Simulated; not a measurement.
# CH5GaN2: a spread of methods and bases

Aim: run CH5GaN2 under a spread of inputs, and see what each costs and gives.

Program: an electronic-structure code, Gaussian basis. Level of theory: the settings change from run to run. These are calculated values, not measurements.

## Step 1: The geometry

An earlier PBE0-D4 in a triple-zeta def2 set relaxation fixed the geometry.

SMILES `N=[CH][GaH][NH2]`, 9 atoms, charge 0, spin multiplicity 1.

Atoms are counted from 1 here; the program's logs count them from 0.

Bond lengths: N1–C2 1.272 Å, N1–H5 1.024 Å, C2–Ga3 1.987 Å, C2–H6 1.101 Å, Ga3–N4 1.805 Å, Ga3–H7 1.561 Å, N4–H8 1.007 Å, N4–H9 1.004 Å. Angles: C2–N1–H5 111.9°, N1–C2–Ga3 116.2°, N1–C2–H6 121.2°, Ga3–C2–H6 122.6°, C2–Ga3–N4 112.2°, C2–Ga3–H7 127.4°, N4–Ga3–H7 120.4°, Ga3–N4–H8 120.8°, Ga3–N4–H9 126.2°, H8–N4–H9 113.1°.

Coordinates:

```csv
atom,x (Å),y (Å),z (Å)
N1,-1.5084,0.9724,0.0326
C2,-0.2917,1.3099,0.1843
Ga3,1.0463,-0.1538,0.0612
N4,0.2762,-1.7552,-0.2571
H5,-2.1401,1.7750,0.1084
H6,-0.0092,2.3577,0.3727
H7,2.5962,-0.0365,0.2072
H8,-0.7228,-1.8364,-0.3518
H9,0.7535,-2.6332,-0.3574
```

## Step 2: revPBE/x2c-TZVPPall

in.yaml

```yaml
crystal:
  periodic: [false, false, false]
  atoms:
    - {symbol: N, position_ang: [-1.508380, 0.972403, 0.032646]}
    - {symbol: C, position_ang: [-0.291732, 1.309921, 0.184284]}
    - {symbol: Ga, position_ang: [1.046342, -0.153776, 0.061160]}
    - {symbol: N, position_ang: [0.276205, -1.755205, -0.257098]}
    - {symbol: H, position_ang: [-2.140096, 1.775029, 0.108417]}
    - {symbol: H, position_ang: [-0.009227, 2.357709, 0.372718]}
    - {symbol: H, position_ang: [2.596172, -0.036509, 0.207160]}
    - {symbol: H, position_ang: [-0.722762, -1.836367, -0.351830]}
    - {symbol: H, position_ang: [0.753468, -2.633204, -0.357437]}
basis:
  gaussian: {orbitals: x2c-TZVPPall}
hamiltonian: {xc: {name: revPBE}}
output: {forces: true}
```

Run with:

```console
$ dft run in.yaml --threads 2 --pin off --events-out ev --progress --plain --max-ram 32768MiB --backend cpu
```

Standard output, cut to the lines that bear on the results:

```text
Functional definition: revPBE
  name "revPBE"
  cite "Zhang & Yang, Phys. Rev. Lett. 80, 890 (1998) doi:10.1103/PhysRevLett.80.890"
  cite "Perdew, Burke & Ernzerhof, Phys. Rev. Lett. 77, 3865 (1996) doi:10.1103/PhysRevLett.77.3865"
[...]
1147 factors; their error is unknown
[...]
mean field -56993.02626632 eV, -2094.4550840265 hartree, gradient 2.5e-5 eV, S^2 0.000000; 0 other end points of the search recorded, 0 dependent functions left out
[...]
reference -56993.02631641 eV, -2094.4550858674 hartree; 28, 28 occupied and 183, 183 virtual orbitals, 1147 factors
Total energy: -56993.02631641 eV, -2094.4550858674 hartree
Relativity: scalar
Atom 0 at    -1.508380     0.972403     0.032646 Å, force    -0.735374    -0.553635    -0.147188 eV/Å
Atom 1 at    -0.291732     1.309921     0.184284 Å, force     0.618654     0.136362     0.071610 eV/Å
Atom 2 at     1.046342    -0.153776     0.061160 Å, force     0.357227     0.275740     0.073270 eV/Å
Atom 3 at     0.276205    -1.755205    -0.257098 Å, force     0.016513    -0.015048    -0.001275 eV/Å
Atom 4 at    -2.140096     1.775029     0.108417 Å, force    -0.268657     0.320225     0.028995 eV/Å
Atom 5 at    -0.009227     2.357709     0.372718 Å, force     0.165684     0.250741     0.053057 eV/Å
Atom 6 at     2.596172    -0.036509     0.207160 Å, force     0.018231    -0.030751    -0.003503 eV/Å
Atom 7 at    -0.722762    -1.836367    -0.351830 Å, force    -0.345554    -0.053937    -0.036804 eV/Å
Atom 8 at     0.753468    -2.633204    -0.357437 Å, force     0.173276    -0.329698    -0.038163 eV/Å
Dipole moment:     0.028444     0.133745     0.023203 e Å
```

It took 2.4 s on 2 threads of AMD EPYC 7R13, shared host.

Largest force 0.932 eV/Å, dipole 0.67 D.

## Step 3: PBE/aug-pcseg-2

This run has finite nuclei, D3(BJ) dispersion.

Changes to in.yaml since step 2:

```diff
@@ -13,4 +13,3 @@
 basis:
-  gaussian: {orbitals: x2c-TZVPPall}
-hamiltonian: {xc: {name: revPBE}}
-output: {forces: true}
+  gaussian: {orbitals: aug-pcseg-2, nuclear_model: gaussian}
+hamiltonian: {xc: {name: PBE}, dispersion: d3bj}
```

Run with:

```console
$ dft run in.yaml --threads 2 --pin off --events-out ev --progress --plain --max-ram 32768MiB --backend cuda --devices 0, --max-vram 18GiB
```

Standard output:

```text
Functional definition: PBE
  name "PBE"
  cite "Perdew, Burke & Ernzerhof, Phys. Rev. Lett. 77, 3865 (1996) doi:10.1103/PhysRevLett.77.3865"
  parent pbe
  parameter kappa = 0.804
  parameter beta = 0.06672455060314922
  exchange = pbe_x(kappa = kappa, mu = beta*pi^2/3)
  correlation = pbe_c(beta = beta)
1321 factors; their error is unknown
mean field evaluation 1: about -56445.1986 eV, gradient 1.0e2 eV
mean field evaluation 2: about -56316.1362 eV, gradient 2.1e2 eV
mean field evaluation 4: about -56461.5106 eV, gradient 4.6e1 eV
mean field evaluation 8: about -56465.9512 eV, gradient 4.4e-1 eV
mean field evaluation 16: about -56465.9020 eV, gradient 3.1e-4 eV
mean field -56465.90195873 eV, -2075.0836230204 hartree, gradient 2.8e-5 eV, S^2 0.000000; 0 other end points of the search recorded, 0 dependent functions left out
reference -56465.90202902 eV, -2075.0836256033 hartree; 28, 28 occupied and 284, 284 virtual orbitals, 1321 factors
Total energy: -56466.05460523 eV, -2075.0892326757 hartree
```

Wall time 8 s (1 × H100 (card shared with other runs) with 2 threads of AMD EPYC 7R13, shared host); peak host memory 0.82 GiB.

## Step 4: wB97M-V/pcseg-2

Set apart from the defaults: the search for lower states set to light.

Changes to in.yaml since step 3:

```diff
@@ -13,3 +13,5 @@
 basis:
-  gaussian: {orbitals: aug-pcseg-2, nuclear_model: gaussian}
-hamiltonian: {xc: {name: PBE}, dispersion: d3bj}
+  gaussian: {orbitals: pcseg-2}
+hamiltonian: {xc: {name: wB97M-V}}
+scf: {lower_state_search: light}
+output: {forces: true}
```

Run with:

```console
$ dft run in.yaml --threads 2 --pin off --events-out ev --progress --plain --max-ram 32768MiB --backend cpu
```

Standard output, cut to the lines that bear on the results:

```text
Functional definition: wB97M-V
  name "wB97M-V"
  cite "Mardirossian & Head-Gordon, J. Chem. Phys. 144, 214110 (2016) doi:10.1063/1.4952647"
  cite "Becke, J. Chem. Phys. 107, 8554 (1997) doi:10.1063/1.475007"
  cite "Vydrov & Van Voorhis, J. Chem. Phys. 133, 244103 (2010) doi:10.1063/1.3521275"
  # Of w^i u^j: cxij and so on, Table III.
[...]
  gx(w, u) = 1 - cx + cx01*u + cx10*w
  gss(w, u) = css00 + css04*u^4 + css10*w + css20*w^2 + css43*w^4*u^3
  gos(w, u) = cos00 + cos10*w + (cos20 + cos21*u)*w^2 + (cos60 + cos61*u)*w^6
[...]
      + integral(e_c_pw_mod_opposite_spin*gos(b97_w_opposite, b97_u_opposite)) + vv10(b, c)
1112 factors; their error is unknown
274 factors; integrals over basis functions are off by at most 1.4e-5 eV
[...]
Total energy: -56473.93277624 eV, -2075.3787501202 hartree
Atom 0 at    -1.508380     0.972403     0.032646 Å, force    -0.134512     0.070590    -0.000069 eV/Å
Atom 1 at    -0.291732     1.309921     0.184284 Å, force     0.204931     0.093641     0.031553 eV/Å
Atom 2 at     1.046342    -0.153776     0.061160 Å, force     0.113007     0.039455     0.015675 eV/Å
Atom 3 at     0.276205    -1.755205    -0.257098 Å, force    -0.023889    -0.031090    -0.006919 eV/Å
Atom 4 at    -2.140096     1.775029     0.108417 Å, force     0.079319    -0.079381    -0.006027 eV/Å
Atom 5 at    -0.009227     2.357709     0.372718 Å, force    -0.088347    -0.112565    -0.024908 eV/Å
Atom 6 at     2.596172    -0.036509     0.207160 Å, force    -0.160487     0.000937    -0.013133 eV/Å
Atom 7 at    -0.722762    -1.836367    -0.351830 Å, force     0.050854    -0.019422     0.001176 eV/Å
Atom 8 at     0.753468    -2.633204    -0.357437 Å, force    -0.040876     0.037835     0.002651 eV/Å
Dipole moment:     0.086905     0.200584     0.038591 e Å
```

Wall time 9.5 s (2 threads of AMD EPYC 7R13, shared host).

Largest force 0.228 eV/Å, dipole 1.07 D.

## Step 5: LC-wPBE/6-31G*

Changes to in.yaml since step 4:

```diff
@@ -13,5 +13,4 @@
 basis:
-  gaussian: {orbitals: pcseg-2}
-hamiltonian: {xc: {name: wB97M-V}}
-scf: {lower_state_search: light}
+  gaussian: {orbitals: "6-31G*"}
+hamiltonian: {xc: {name: LC-wPBE}}
 output: {forces: true}
```

Launched as before.

Standard output, cut to the lines that bear on the results:

```text
Functional definition: LC-wPBE
  name "LC-wPBE"
  cite "Vydrov & Scuseria, J. Chem. Phys. 125, 234109 (2006) doi:10.1063/1.2409292"
  cite "Heyd & Scuseria, J. Chem. Phys. 120, 7274 (2004) doi:10.1063/1.1668634"
  cite "Ernzerhof & Perdew, J. Chem. Phys. 109, 3313 (1998) doi:10.1063/1.476928"
  cite "Perdew, Burke & Ernzerhof, Phys. Rev. Lett. 77, 3865 (1996) doi:10.1103/PhysRevLett.77.3865"
  parent pbe
[...]
1139 factors; their error is unknown
328 factors; integrals over basis functions are off by at most 1.3e-5 eV
[...]
mean field -56458.80922341 eV, -2074.8229698050 hartree, gradient 2.7e-5 eV, S^2 0.000000; 0 other end points of the search recorded, 0 dependent functions left out
[...]
reference -56458.80922342 eV, -2074.8229698052 hartree; 28, 28 occupied and 62, 62 virtual orbitals, 1139 factors
Total energy: -56458.80922342 eV, -2074.8229698052 hartree
Atom 0 at    -1.508380     0.972403     0.032646 Å, force    -0.152662    -0.152155    -0.036740 eV/Å
Atom 1 at    -0.291732     1.309921     0.184284 Å, force     0.391192    -0.120514     0.012811 eV/Å
Atom 2 at     1.046342    -0.153776     0.061160 Å, force    -0.282588    -0.077181    -0.035417 eV/Å
Atom 3 at     0.276205    -1.755205    -0.257098 Å, force     0.178558     0.359010     0.071709 eV/Å
Atom 4 at    -2.140096     1.775029     0.108417 Å, force     0.030643     0.047504     0.010096 eV/Å
Atom 5 at    -0.009227     2.357709     0.372718 Å, force    -0.007926    -0.004208    -0.001297 eV/Å
Atom 6 at     2.596172    -0.036509     0.207160 Å, force    -0.132159     0.010753    -0.009220 eV/Å
Atom 7 at    -0.722762    -1.836367    -0.351830 Å, force    -0.136770     0.047537    -0.003519 eV/Å
Atom 8 at     0.753468    -2.633204    -0.357437 Å, force     0.111713    -0.110746    -0.008421 eV/Å
Dipole moment:     0.042434     0.176962     0.031213 e Å
```

Run time: 1.6 s. Hardware: 2 threads of AMD EPYC 7R13, shared host.

Largest force 0.410 eV/Å, dipole 0.89 D.

## Step 6: PBE-QIDH/aug-pcseg-2

Changes to in.yaml since step 5:

```diff
@@ -13,4 +13,4 @@
 basis:
-  gaussian: {orbitals: "6-31G*"}
-hamiltonian: {xc: {name: LC-wPBE}}
+  gaussian: {orbitals: aug-pcseg-2}
+hamiltonian: {xc: {name: PBE-QIDH}}
 output: {forces: true}
```

Run with:

```console
$ dft run in.yaml --threads 2 --pin off --events-out ev --progress --plain --max-ram 32768MiB --backend cuda --devices 0, --max-vram 18GiB
```

Standard output, cut to the lines that bear on the results:

```text
Functional definition: PBE-QIDH
  name "PBE-QIDH"
  cite "Brémond, Sancho-García, Pérez-Jiménez & Adamo, J. Chem. Phys. 141, 031101 (2014) doi:10.1063/1.4890314"
  cite "Perdew, Burke & Ernzerhof, Phys. Rev. Lett. 77, 3865 (1996) doi:10.1103/PhysRevLett.77.3865"
[...]
1898 factors; integrals over basis functions are off by at most 1.3e-3 eV
[...]
mean field -56448.32496848 eV, -2074.4376805428 hartree, gradient 2.6e-6 eV, S^2 0.000000; 0 other end points of the search recorded, 0 dependent functions left out
12 core orbitals not correlated: weight in the atoms' cores, before any rotation towards them, 1.000 or more for the frozen orbitals, at most 0.000 for the correlated occupied ones
reference -56448.32498874 eV, -2074.4376812874 hartree; 16, 16 occupied and 284, 284 virtual orbitals, 1898 factors
second order -23.04925429 eV of doubles, -0.00000000 eV of singles
[...]
Total energy: -56456.00807351 eV, -2074.7200294446 hartree
Atom 0 at    -1.508380     0.972403     0.032646 Å, force    -0.224073     0.222603     0.016709 eV/Å
Atom 1 at    -0.291732     1.309921     0.184284 Å, force     0.320578     0.090249     0.040373 eV/Å
Atom 2 at     1.046342    -0.153776     0.061160 Å, force    -0.094478    -0.057133    -0.016712 eV/Å
Atom 3 at     0.276205    -1.755205    -0.257098 Å, force    -0.023260    -0.005822    -0.002777 eV/Å
Atom 4 at    -2.140096     1.775029     0.108417 Å, force     0.190008    -0.227928    -0.020542 eV/Å
Atom 5 at    -0.009227     2.357709     0.372718 Å, force    -0.118058    -0.215487    -0.043595 eV/Å
Atom 6 at     2.596172    -0.036509     0.207160 Å, force    -0.157404     0.006053    -0.012061 eV/Å
Atom 7 at    -0.722762    -1.836367    -0.351830 Å, force     0.229727    -0.000640     0.018828 eV/Å
Atom 8 at     0.753468    -2.633204    -0.357437 Å, force    -0.123040     0.188105     0.019778 eV/Å
Dipole moment:     0.096615     0.211598     0.041141 e Å
```

Run time: 9.5 s. Hardware: 1 × H100 (card shared with other runs) with 2 threads of AMD EPYC 7R13, shared host; peak host memory 1.8 GiB.

Largest force 0.335 eV/Å, dipole 1.13 D.

[end of part 1 of 2]
